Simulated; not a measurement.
# LaB2Rh3: electron–phonon coupling, part 2 of 4

Aim: for LaB2Rh3, find the equilibrium cell, relax to small forces and stress and compute electron–phonon coupling and what follows from it.

DFT PBE, scalar-relativistic, plane waves, PAW.

### Step 3. Full relaxation

Input file input.yaml:

```yaml
crystal:
  lattice:
    - [5.483, 0.0, 0.0]
    - [-2.7415, 4.748417289, 0.0]
    - [0.0, 0.0, 3.141]
  atoms:
    - { symbol: La, position: [0.0, 0.0, 0.0] }
    - { symbol: B, position: [0.3333333333, 0.6666666667, 0.0] }
    - { symbol: B, position: [0.6666666667, 0.3333333333, 0.0] }
    - { symbol: Rh, position: [0.5, 0.0, 0.5] }
    - { symbol: Rh, position: [0.5, 0.5, 0.5] }
    - { symbol: Rh, position: [0.0, 0.5, 0.5] }
basis:
  ecutwfc: 420
kpoints:
  mp_grid: { grid: [9, 9, 12] }
hamiltonian:
  xc: pbe
scf:
  occupations: { method: gaussian, width: 0.1 }
output:
  forces: true
  stress: true
  eigenvalues: true
relax:
  adjacent_minimum: "off"
  f_tol: 0.005
  max_steps: 80
  cell: { stress_tol: 0.05 }
```

Started as:

```console
$ dft run input.yaml --threads 8 --pin off --max-ram 22528MiB --backend cpu --events-out ev --progress --plain --runs-dir out
```

Standard output:

```text
Warning: RAYON_NUM_THREADS=8 ignored (pool sized by the plan → 8); use --threads N
Engine: dft, aarch64-unknown-linux-gnu
Pseudopotentials: kind: paw
Pseudopotential: La, paw, valence charge 11, recommended cutoff 420 eV (normal), La.paw
Pseudopotential: B, paw, valence charge 3, recommended cutoff 420 eV (normal), B.paw
Pseudopotential: Rh, paw, valence charge 17, recommended cutoff 420 eV (normal), Rh.paw
Functional definition: PBE
  parameter kappa = 0.804
  parameter beta = 0.06672455060314922
  exchange = pbe_x(kappa = kappa, mu = beta*pi^2/3)
  correlation = pbe_c(beta = beta)
Crystal: 6 atoms, lattice volume = 81.778 Å³
Basis set: ecut = 420 eV, 1565 PW (Γ), exchange–correlation on 80×80×48 points (8 copies of the dense FFT grid, shifted against one another)
Bands: 41, of which v1, the nominal top of the filled ones, is band 34 counted from 1 (33 counted from 0)
Symmetry: 24 space group operations
Space group: P6/mmm (ITA 191), of the structure as read, at distance tolerance 4.3e-5 Å
k-points: 84 of 972
Non-local potential: La, projectors of the file, l = 0: 3, l = 1: 2, l = 2: 2, l = 3: 3
Non-local potential: B, projectors of the file, l = 0: 2, l = 1: 2, l = 2: 1
Non-local potential: Rh, projectors of the file, l = 0: 3, l = 1: 2, l = 2: 2, l = 3: 1
PAW form: soft (Blöchl's): semilocal exchange-correlation on the pseudo side does not see the compensation charge
PAW one-centre angular grid: La, 590 points (default); XC on 64 Gauss nodes
PAW one-centre angular grid: B, 110 points (default); XC on 64 Gauss nodes
PAW one-centre angular grid: Rh, 590 points (default); XC on 64 Gauss nodes
Initial density: superposition of atomic densities (neutral atoms: chi_scale 0, normalization atom), corrected by the library's trained network
Initial wavefunctions: pseudopotential atomic-orbital guess
Functional: x = pbe(κ = 0.804, μ = 0.2195149727645171), c = pbe(β = 0.06672455060314922)
SCF iter   1: F=—  HF=-25774.585175 eV  |F-HF|=—  |Δ(HF+E_count)|=         —  Δρ=3.96e-3  dr2=1.23e-2  ethr=1.77e-3  ⟨swp⟩=4.6  Hψ=11803  notcnv=0
preconditioner: auto → Kerker (q_TF=auto, 2.646 Å⁻¹)  [metal: Δε(μ)=0.020 eV  Ē_g=7.279 eV  σ=0.100 eV  W_gap=0.11  n_scr=26 (ndim 8)  ℏωp=26.6 eV  f_vac=0.000  D(μ)=2.12/eV (n_scr^D=8)]
SCF iter   2: F=—  HF=-25774.585234 eV  |F-HF|=—  |Δ(HF+E_count)|=   5.90e-5  Δρ=1.63e-3  dr2=1.80e-3  ethr=1.81e-5  ⟨swp⟩=2.1  Hψ=6056  notcnv=0
SCF iter   3: F=—  HF=-25774.585326 eV  |F-HF|=—  |Δ(HF+E_count)|=   9.19e-5  Δρ=4.88e-4  dr2=2.21e-4  ethr=2.65e-6  ⟨swp⟩=2.0  Hψ=4320  notcnv=0
SCF iter   4: F=—  HF=-25774.585312 eV  |F-HF|=—  |Δ(HF+E_count)|=   1.41e-5  Δρ=9.61e-5  dr2=5.62e-6  ethr=3.24e-7  ⟨swp⟩=2.0  Hψ=5358  notcnv=0
SCF iter   5: F=—  HF=-25774.585296 eV  |F-HF|=—  |Δ(HF+E_count)|=   1.62e-5  Δρ=2.14e-5  dr2=4.04e-7  ethr=8.27e-9  ⟨swp⟩=2.1  Hψ=5936  notcnv=0
SCF iter   6: F=-25774.585296 eV  HF=-25774.585296 eV  |F-HF|=1.66e-9  |Δ(HF+E_count)|=   1.73e-8  Δρ=5.08e-6  dr2=1.17e-8  ethr=1.47e-10  ⟨swp⟩=9.0  Hψ=14826  notcnv=0
SCF 1 converged in 6 iterations: F = -25774.585296 eV  dr2 = 1.17e-8
relax step   1: F+E_penalty+E_count = -25774.58529554 eV  Δ(F+E_penalty+E_count) = +0.000e0 eV  max|allowed force component| = 1.542e-16 eV/Å  Δτ_max = 0.0000 Å  P = +2.583 GPa  Ω = 81.778 Å³  (6 SCF iters, dr2 threshold 1.00e-7 eV, accepted)
Crystal: 6 atoms, lattice volume = 83.379 Å³
Basis set: ecut = 420 eV, 1643 PW (Γ), exchange–correlation on 80×80×48 points (8 copies of the dense FFT grid, shifted against one another)
Initial density: handed on by an earlier stage of this run
Initial wavefunctions: those handed on with the density
iter 1 solved again at ethr=6.44e-5 eV; its pass at ethr=3.10e-3 eV (dr2=4.38e-2 eV) is discarded
SCF iter   1: F=—  HF=-25774.595505 eV  |F-HF|=—  |Δ(HF+E_count)|=         —  Δρ=5.61e-3  dr2=4.60e-2  ethr=6.44e-5  ⟨swp⟩=1.0  Hψ=17437  notcnv=0
preconditioner: auto → Kerker (q_TF=auto, 2.637 Å⁻¹)  [metal: Δε(μ)=0.030 eV  Ē_g=7.184 eV  σ=0.100 eV  W_gap=0.17  n_scr=32 (ndim 8)  ℏωp=26.4 eV  f_vac=0.000  D(μ)=2.45/eV (n_scr^D=14)]
SCF iter   2: F=—  HF=-25774.589612 eV  |F-HF|=—  |Δ(HF+E_count)|=   5.89e-3  Δρ=1.99e-3  dr2=6.22e-3  ethr=6.44e-5  ⟨swp⟩=1.5  Hψ=3744  notcnv=0
SCF iter   3: F=—  HF=-25774.588671 eV  |F-HF|=—  |Δ(HF+E_count)|=   9.40e-4  Δρ=5.43e-4  dr2=2.15e-4  ethr=9.15e-6  ⟨swp⟩=2.0  Hψ=5302  notcnv=0
SCF iter   4: F=—  HF=-25774.588618 eV  |F-HF|=—  |Δ(HF+E_count)|=   5.35e-5  Δρ=7.11e-5  dr2=6.33e-6  ethr=3.17e-7  ⟨swp⟩=2.0  Hψ=6062  notcnv=0
iter 5 did not close the SCF: its close was put off for the readings that it lacked (scf_convergence_deferred on its scf_iter line)
SCF iter   5: F=-25774.588618 eV  HF=-25774.588618 eV  |F-HF|=1.12e-7  |Δ(HF+E_count)|=   1.69e-7  Δρ=2.04e-5  dr2=3.59e-7  ethr=9.31e-9  ⟨swp⟩=2.1  Hψ=6105  notcnv=0
SCF iter   6: F=-25774.588618 eV  HF=-25774.588618 eV  |F-HF|=2.03e-8  |Δ(HF+E_count)|=   1.06e-8  Δρ=6.50e-6  dr2=4.07e-8  ethr=5.29e-10  ⟨swp⟩=5.1  Hψ=14664  notcnv=0
SCF 2 converged in 6 iterations: F = -25774.588618 eV  dr2 = 4.07e-8
relax step   2: F+E_penalty+E_count = -25774.58861772 eV  Δ(F+E_penalty+E_count) = -3.322e-3 eV  max|allowed force component| = 7.093e-17 eV/Å  Δτ_max = 0.0000 Å  P = -1.381 GPa  Ω = 83.379 Å³  energy of the carried Pulay correction = -1.141e-3 eV  (6 SCF iters, dr2 threshold 6.00e-7 eV, accepted)
Crystal: 6 atoms, lattice volume = 82.801 Å³
Basis set: ecut = 420 eV, 1601 PW (Γ), exchange–correlation on 80×80×48 points (8 copies of the dense FFT grid, shifted against one another)
iter 1 solved again at ethr=6.85e-6 eV; its pass at ethr=3.10e-3 eV (dr2=4.66e-3 eV) is discarded
SCF iter   1: F=—  HF=-25774.593434 eV  |F-HF|=—  |Δ(HF+E_count)|=         —  Δρ=1.82e-3  dr2=4.30e-3  ethr=6.85e-6  ⟨swp⟩=2.0  Hψ=17449  notcnv=0
preconditioner: auto → Kerker (q_TF=auto, 2.640 Å⁻¹)  [metal: Δε(μ)=0.048 eV  Ē_g=7.186 eV  σ=0.100 eV  W_gap=0.26  n_scr=32 (ndim 8)  ℏωp=26.4 eV  f_vac=0.000  D(μ)=2.19/eV (n_scr^D=8)]
SCF iter   2: F=—  HF=-25774.592875 eV  |F-HF|=—  |Δ(HF+E_count)|=   5.60e-4  Δρ=6.65e-4  dr2=5.37e-4  ethr=6.32e-6  ⟨swp⟩=2.0  Hψ=4074  notcnv=0
SCF iter   3: F=—  HF=-25774.592771 eV  |F-HF|=—  |Δ(HF+E_count)|=   1.04e-4  Δρ=1.97e-4  dr2=2.79e-5  ethr=7.90e-7  ⟨swp⟩=2.0  Hψ=4902  notcnv=0
SCF iter   4: F=—  HF=-25774.592767 eV  |F-HF|=—  |Δ(HF+E_count)|=   3.91e-6  Δρ=3.62e-5  dr2=9.75e-7  ethr=4.10e-8  ⟨swp⟩=2.0  Hψ=5958  notcnv=0
iter 5 did not close the SCF: its close was put off for the readings that it lacked (scf_convergence_deferred on its scf_iter line)
SCF iter   5: F=-25774.592767 eV  HF=-25774.592767 eV  |F-HF|=1.09e-7  |Δ(HF+E_count)|=   3.26e-8  Δρ=1.35e-5  dr2=1.77e-7  ethr=1.43e-9  ⟨swp⟩=2.0  Hψ=6296  notcnv=0
SCF iter   6: F=-25774.592767 eV  HF=-25774.592767 eV  |F-HF|=9.17e-10  |Δ(HF+E_count)|=   1.42e-8  Δρ=2.37e-6  dr2=4.81e-9  ethr=2.60e-10  ⟨swp⟩=4.3  Hψ=12935  notcnv=0
SCF 3 converged in 6 iterations: F = -25774.592767 eV  dr2 = 4.81e-9
relax step   3: F+E_penalty+E_count = -25774.59276674 eV  Δ(F+E_penalty+E_count) = -4.149e-3 eV  max|allowed force component| = 7.093e-17 eV/Å  Δτ_max = 0.0000 Å  P = +0.026 GPa  Ω = 82.801 Å³  energy of the carried Pulay correction = -7.207e-4 eV  (6 SCF iters, dr2 threshold 6.00e-7 eV, accepted)
Crystal: 6 atoms, lattice volume = 82.798 Å³
iter 1 solved again at ethr=5.86e-8 eV; its pass at ethr=3.10e-3 eV (dr2=3.99e-5 eV) is discarded
SCF iter   1: F=—  HF=-25774.592886 eV  |F-HF|=—  |Δ(HF+E_count)|=         —  Δρ=1.83e-4  dr2=3.50e-5  ethr=5.86e-8  ⟨swp⟩=2.8  Hψ=17288  notcnv=0
preconditioner: auto → Kerker (q_TF=auto, 2.640 Å⁻¹)  [metal: Δε(μ)=0.026 eV  Ē_g=7.196 eV  σ=0.100 eV  W_gap=0.14  n_scr=32 (ndim 8)  ℏωp=26.4 eV  f_vac=0.000  D(μ)=2.16/eV (n_scr^D=8)]
SCF iter   2: F=—  HF=-25774.592868 eV  |F-HF|=—  |Δ(HF+E_count)|=   1.83e-5  Δρ=9.07e-5  dr2=8.21e-6  ethr=5.15e-8  ⟨swp⟩=1.1  Hψ=3486  notcnv=0
SCF iter   3: F=—  HF=-25774.592866 eV  |F-HF|=—  |Δ(HF+E_count)|=   1.58e-6  Δρ=2.28e-5  dr2=7.14e-7  ethr=1.21e-8  ⟨swp⟩=2.0  Hψ=4604  notcnv=0
iter 4 did not close the SCF: its close was put off for the readings that it lacked (scf_convergence_deferred on its scf_iter line)
SCF iter   4: F=-25774.592866 eV  HF=-25774.592866 eV  |F-HF|=4.18e-10  |Δ(HF+E_count)|=   1.18e-7  Δρ=5.89e-6  dr2=2.01e-8  ethr=1.05e-9  ⟨swp⟩=2.0  Hψ=5459  notcnv=0
iter 5 did not close the SCF: its close was put off for the readings that it lacked (scf_convergence_deferred on its scf_iter line)
SCF iter   5: F=-25774.592866 eV  HF=-25774.592866 eV  |F-HF|=3.64e-11  |Δ(HF+E_count)|=   2.19e-9  Δρ=1.23e-6  dr2=1.04e-9  ethr=2.96e-11  ⟨swp⟩=2.0  Hψ=5545  notcnv=0
SCF iter   6: F=-25774.592866 eV  HF=-25774.592866 eV  |F-HF|=1.09e-11  |Δ(HF+E_count)|=  2.95e-10  Δρ=2.62e-7  dr2=4.95e-11  ethr=1.53e-12  ⟨swp⟩=2.2  Hψ=10050  notcnv=0
SCF 4 converged in 6 iterations: F = -25774.592866 eV  dr2 = 4.95e-11
relax step   4: F+E_penalty+E_count = -25774.59286637 eV  Δ(F+E_penalty+E_count) = -9.962e-5 eV  max|allowed force component| = 2.961e-16 eV/Å  Δτ_max = 0.0000 Å  P = +0.049 GPa  Ω = 82.798 Å³  energy of the carried Pulay correction = -7.125e-4 eV  (6 SCF iters, dr2 threshold 1.26e-7 eV, accepted)
Crystal: 6 atoms, lattice volume = 82.820 Å³
iter 1 solved again at ethr=4.35e-8 eV; its pass at ethr=3.10e-3 eV (dr2=2.96e-5 eV) is discarded
SCF iter   1: F=—  HF=-25774.592883 eV  |F-HF|=—  |Δ(HF+E_count)|=         —  Δρ=1.40e-4  dr2=2.91e-5  ethr=4.35e-8  ⟨swp⟩=2.1  Hψ=16693  notcnv=0
preconditioner: auto → Kerker (q_TF=auto, 2.640 Å⁻¹)  [metal: Δε(μ)=0.023 eV  Ē_g=7.195 eV  σ=0.100 eV  W_gap=0.13  n_scr=32 (ndim 8)  ℏωp=26.4 eV  f_vac=0.000  D(μ)=2.15/eV (n_scr^D=8)]
SCF iter   2: F=—  HF=-25774.592872 eV  |F-HF|=—  |Δ(HF+E_count)|=   1.06e-5  Δρ=5.21e-5  dr2=4.25e-6  ethr=4.28e-8  ⟨swp⟩=1.4  Hψ=4158  notcnv=0
SCF iter   3: F=—  HF=-25774.592864 eV  |F-HF|=—  |Δ(HF+E_count)|=   7.97e-6  Δρ=1.61e-5  dr2=4.29e-7  ethr=6.24e-9  ⟨swp⟩=1.7  Hψ=3906  notcnv=0
iter 4 did not close the SCF: its close was put off for the readings that it lacked (scf_convergence_deferred on its scf_iter line)
SCF iter   4: F=-25774.592864 eV  HF=-25774.592864 eV  |F-HF|=9.68e-9  |Δ(HF+E_count)|=   9.24e-8  Δρ=4.78e-6  dr2=1.64e-8  ethr=6.32e-10  ⟨swp⟩=2.0  Hψ=5592  notcnv=0
iter 5 did not close the SCF: its close was put off for the readings that it lacked (scf_convergence_deferred on its scf_iter line)
SCF iter   5: F=-25774.592864 eV  HF=-25774.592864 eV  |F-HF|=7.71e-10  |Δ(HF+E_count)|=   2.14e-9  Δρ=1.26e-6  dr2=1.27e-9  ethr=2.41e-11  ⟨swp⟩=2.1  Hψ=6042  notcnv=0
SCF iter   6: F=-25774.592864 eV  HF=-25774.592864 eV  |F-HF|=3.64e-11  |Δ(HF+E_count)|=  3.64e-11  Δρ=2.07e-7  dr2=4.79e-11  ethr=1.87e-12  ⟨swp⟩=2.7  Hψ=10820  notcnv=0
SCF 5 converged in 6 iterations: F = -25774.592864 eV  dr2 = 4.79e-11
relax step   5: F+E_penalty+E_count = -25774.59286401 eV  Δ(F+E_penalty+E_count) = +2.357e-6 eV  max|allowed force component| = 2.113e-16 eV/Å  Δτ_max = 0.0000 Å  P = +0.000 GPa  Ω = 82.820 Å³  energy of the carried Pulay correction = -7.259e-4 eV  (6 SCF iters, dr2 threshold 2.63e-8 eV, accepted)
Initial wavefunctions: pseudopotential atomic-orbital guess (no wavefunctions were taken with the density)
iter 1 solved again at ethr=3.77e-7 eV; its pass at ethr=3.10e-3 eV (dr2=2.57e-4 eV) is discarded
SCF iter   1: F=—  HF=-25774.593481 eV  |F-HF|=—  |Δ(HF+E_count)|=         —  Δρ=2.17e-4  dr2=9.19e-7  ethr=3.77e-7  ⟨swp⟩=3.8  Hψ=21211  notcnv=0
preconditioner: auto → Kerker (q_TF=auto, 2.640 Å⁻¹)  [metal: Δε(μ)=0.024 eV  Ē_g=7.194 eV  σ=0.100 eV  W_gap=0.13  n_scr=32 (ndim 8)  ℏωp=26.4 eV  f_vac=0.000  D(μ)=2.15/eV (n_scr^D=8)]
SCF iter   2: F=—  HF=-25774.593551 eV  |F-HF|=—  |Δ(HF+E_count)|=   6.99e-5  Δρ=1.10e-4  dr2=2.30e-7  ethr=1.35e-9  ⟨swp⟩=2.8  Hψ=5808  notcnv=0
SCF iter   3: F=—  HF=-25774.593580 eV  |F-HF|=—  |Δ(HF+E_count)|=   2.90e-5  Δρ=1.88e-6  dr2=3.17e-10  ethr=3.38e-10  ⟨swp⟩=2.4  Hψ=6084  notcnv=0
SCF iter   4: F=—  HF=-25774.593580 eV  |F-HF|=—  |Δ(HF+E_count)|=   6.28e-9  Δρ=2.61e-7  dr2=6.01e-11  ethr=1.00e-12  ⟨swp⟩=2.2  Hψ=6283  notcnv=0
iter 5 did not close the SCF: its close was put off for the readings that it lacked (scf_convergence_deferred on its scf_iter line)
SCF iter   5: F=-25774.593580 eV  HF=-25774.593580 eV  |F-HF|=3.64e-12  |Δ(HF+E_count)|=  7.28e-12  Δρ=8.19e-8  dr2=3.35e-12  ethr=1.00e-12  ⟨swp⟩=1.0  Hψ=3444  notcnv=0
iter 6 did not close the SCF: its close was put off for the readings that it lacked (scf_convergence_deferred on its scf_iter line)
SCF iter   6: F=-25774.593580 eV  HF=-25774.593580 eV  |F-HF|=3.64e-12  |Δ(HF+E_count)|=  7.28e-12  Δρ=2.15e-8  dr2=3.28e-13  ethr=1.00e-12  ⟨swp⟩=1.0  Hψ=3444  notcnv=0
iter 7 did not close the SCF: its close was put off for the readings that it lacked (scf_convergence_deferred on its scf_iter line)
SCF iter   7: F=-25774.593580 eV  HF=-25774.593580 eV  |F-HF|=7.28e-12  |Δ(HF+E_count)|=  7.28e-12  Δρ=5.64e-9  dr2=3.43e-14  ethr=1.00e-12  ⟨swp⟩=1.0  Hψ=3444  notcnv=0
iter 8 did not close the SCF: its close was put off for the readings that it lacked (scf_convergence_deferred on its scf_iter line)
SCF iter   8: F=-25774.593580 eV  HF=-25774.593580 eV  |F-HF|=7.28e-12  |Δ(HF+E_count)|=  3.64e-12  Δρ=1.50e-9  dr2=1.99e-15  ethr=1.00e-12  ⟨swp⟩=1.0  Hψ=3444  notcnv=0
SCF iter   9: F=-25774.593580 eV  HF=-25774.593580 eV  |F-HF|=0.00e0  |Δ(HF+E_count)|=  7.28e-12  Δρ=4.99e-10  dr2=3.62e-16  ethr=1.00e-12  ⟨swp⟩=2.9  Hψ=8033  notcnv=0
SCF 6 converged in 9 iterations: F = -25774.593580 eV  dr2 = 3.62e-16
relax step   6: F+E_penalty+E_count = -25774.59358037 eV  Δ(F+E_penalty+E_count) = -7.164e-4 eV  max|allowed force component| = 1.758e-16 eV/Å  Δτ_max = 0.0000 Å  P = +0.002 GPa  Ω = 82.820 Å³  stress off target by 2.38e-3 GPa  SCF on the basis re-selected at this cell (its energy is not comparable with the rows above)  (9 SCF iters)
basis re-selected at this cell: Δ(F+E_penalty+E_count) = -7.164e-4 eV, ΔP = +0.002 GPa vs the last step (what re-selecting the basis moved, of the pressure what is left beyond the Pulay correction that the steps carried, after the strain that the cell walked since its last selection, with what the two solves' SCF thresholds leave and, on support functions, any second-order correction that the steps lacked; it is no measure of the basis error at this ecutwfc). This SCF's stress stands 2.38e-3 GPa from its target on what of the cell is left free (relax.cell.stress_tol is 5.00e-2 GPa) and its largest allowed force component is 1.76e-16 eV/Å (relax.f_tol is 5.00e-3 eV/Å): within both
SCF converged after 9 iterations
Free energy (F): -25774.593580 eV
Harris-Foulkes:  -25774.593580 eV  (|F-HF|=0.00e0)
Internal energy: -25774.582825 eV  (E = F + TS)
E sigma→0 (E₀):  -25774.588203 eV
Entropy (-TS):   -0.010755 eV (-1.792 meV/atom)
Fermi energy:    17.951590 eV
--- Per-component energies (eV) ---
  E_band       = -379.000156
  E_kinetic    = 2010.072556
  E_local      = -6496.324367  (includes V_loc(G=0)·N_el)
  E_nonlocal   = 1182.506044
  E_hartree    = 2435.636779
  E_xc         = -871.556973
  E_vxc        = -1062.765714  (∫ρ·V_xc dr)
  E_paw        = -16335.346789  (= ΣΔE_a)
  E_vpaw       = -883.764891  (= ΣTr[D̂ρ^β])
  E_aug_tail   = 0.002660  (compensation charges beyond the density's cutoff)
  E_ewald      = -7699.572736
  E_smearing   = -0.010755  (= −TS)
  E_closure    = -0.000000  (closes the sum)
  Σ components = -25774.593580   (vs F -25774.593580, Δ=0.00e0)
--- Forces (eV/Å), atoms counted from 1 ---
  atom   1  La     0.00000000    -0.00000000     0.00000000
  atom   2  B      0.00000000    -0.00000000    -0.00000000
  atom   3  B      0.00000000     0.00000000     0.00000000
  atom   4  Rh    -0.00000000     0.00000000     0.00000000
  atom   5  Rh     0.00000000    -0.00000000     0.00000000
  atom   6  Rh    -0.00000000     0.00000000     0.00000000
  max |Σ_I F_I| component: 5.55e-17 eV/Å
--- Stress (GPa, compression-positive) ---
        0.002378      -0.000000       0.000000
        0.000000       0.002378      -0.000000
        0.000000      -0.000000       0.001504
  P = ⅓ Tr σ = 0.0021 GPa (0.021 kbar)
--- Band table (eV; the first three rows and the last of 84) ---
  k-point 0: bands = ["-60.7105", "-60.6669", "-60.6669", "-29.0306", "-28.6994", "-28.6994", "-28.6116", "-28.5606", "-28.5606", "-28.4045", "-28.4045", "-28.2965", "-14.3921", "1.8269", "1.8269", "3.0786", "7.7101", "11.8198", "11.8198", "11.8604", "12.4472", "12.8581", "13.6653", "13.9738", "13.9738", "15.2352", "15.2352", "16.2067", "16.2067", "16.7587", "16.7587", "16.9848", "17.9353", "17.9353", "18.4030", "18.6002", "19.1156", "19.9724", "19.9724", "19.9771", "19.9771"]
  k-point 1: bands = ["-60.7102", "-60.6666", "-60.6666", "-29.0299", "-28.6989", "-28.6989", "-28.6172", "-28.5657", "-28.5657", "-28.4040", "-28.4040", "-28.2961", "-14.3657", "1.8492", "1.8492", "2.8430", "7.8195", "11.3257", "11.9412", "11.9412", "12.8334", "13.0370", "13.8241", "14.0248", "14.0248", "15.0080", "15.0080", "16.2262", "16.2262", "16.6167", "16.6167", "16.9148", "18.2390", "18.2390", "18.4052", "18.8235", "18.9822", "19.9076", "19.9076", "19.9687", "19.9687"]
  k-point 2: bands = ["-60.7094", "-60.6658", "-60.6658", "-29.0282", "-28.6973", "-28.6973", "-28.6321", "-28.5795", "-28.5795", "-28.4028", "-28.4028", "-28.2951", "-14.2926", "1.9111", "1.9111", "2.2489", "8.1382", "10.6658", "12.2863", "12.2863", "12.7395", "13.8545", "14.1790", "14.1790", "14.1806", "14.5162", "14.5162", "16.2804", "16.2804", "16.3897", "16.3897", "16.7336", "18.4113", "18.5406", "18.5406", "18.5480", "19.4899", "19.6989", "19.6989", "20.1001", "20.1001"]
  k-point 83: bands = ["-60.6842", "-60.6842", "-60.6625", "-28.8414", "-28.8414", "-28.6647", "-28.6647", "-28.6467", "-28.6362", "-28.4438", "-28.3615", "-28.3615", "-13.9753", "0.3317", "2.2013", "2.2013", "10.1440", "10.1440", "12.3582", "12.3582", "13.1667", "13.9818", "13.9818", "14.0772", "14.3337", "14.3337", "14.4415", "16.2021", "16.2021", "16.4942", "16.4942", "16.4948", "17.3088", "17.4440", "17.4440", "17.9742", "19.7276", "20.2511", "20.2511", "20.6798", "21.0299"]
--- Relaxed structure (5 steps of the walk, 5 accepted, 1 SCFs on fresh bases) ---
  F+E_penalty+E_count = -25774.59358037 eV   max|allowed force component| = 1.758e-16 eV/Å   (the final SCF, on the basis selected at the relaxed cell)
  cell:  # Å, volume = 82.8197 Å³
    - [5.504829110333977, -8.093630917852113e-35, -4.460208349250792e-34]
    - [-2.7524145551669883, 4.767321853041314, 7.650249914822059e-19]
    - [-2.5550819669748484e-34, 5.060514592567099e-19, 3.1558435795124775]
  atoms:
    - { symbol: La, position: [1.7719644435383306e-35, 3.739070430065811e-35, 1.0645107849959518e-37] }
    - { symbol: B, position: [0.33333333333333326, 0.6666666666666666, -1.4444474582904269e-34] }
    - { symbol: B, position: [0.6666666666666667, 0.33333333333333326, 1.8055593228630336e-34] }
    - { symbol: Rh, position: [0.5, 7.824090399073146e-35, 0.5] }
    - { symbol: Rh, position: [0.5, 0.49999999999999994, 0.5] }
    - { symbol: Rh, position: [-2.7782113128453535e-17, 0.49999999999999994, 0.5] }
```

Wall time 14 s (8 threads of Arm Neoverse V1, shared host); peak memory 0.67 GiB.

Relaxation path:

```
step  energy from step 1 (eV/cell)  largest force component (eV/Å)  pressure (GPa)  volume (Å³)
   1                        0.0000                          0.0000            2.58        81.78
   2                       -0.0033                          0.0000           -1.38        83.38
   3                       -0.0075                          0.0000            0.03        82.80
   4                       -0.0076                          0.0000            0.05        82.80
   5                       -0.0076                          0.0000            0.00        82.82
   6                       -0.0083                          0.0000            0.00        82.82
```

Step 1 is the start. Step 6 repeats the geometry before it on a plane-wave basis chosen anew for that cell, so its energy need not be comparable with the rows above.

|  | before | after | change |
| --- | --- | --- | --- |
| a (Å) | 5.483 | 5.505 | +0.4 % |
| b (Å) | 5.483 | 5.505 | +0.4 % |
| c (Å) | 3.141 | 3.156 | +0.5 % |
| volume (Å³/atom) | 13.63 | 13.80 | +1.3 % |
| shortest distance (Å) | 2.230 | 2.239 | +0.4 % |
| space group (0.01 Å) | P6/mmm | P6/mmm | same |

The run keeps the 24 symmetry operations of the start, so it could not have lowered the symmetry.

[end of part 2 of 4]
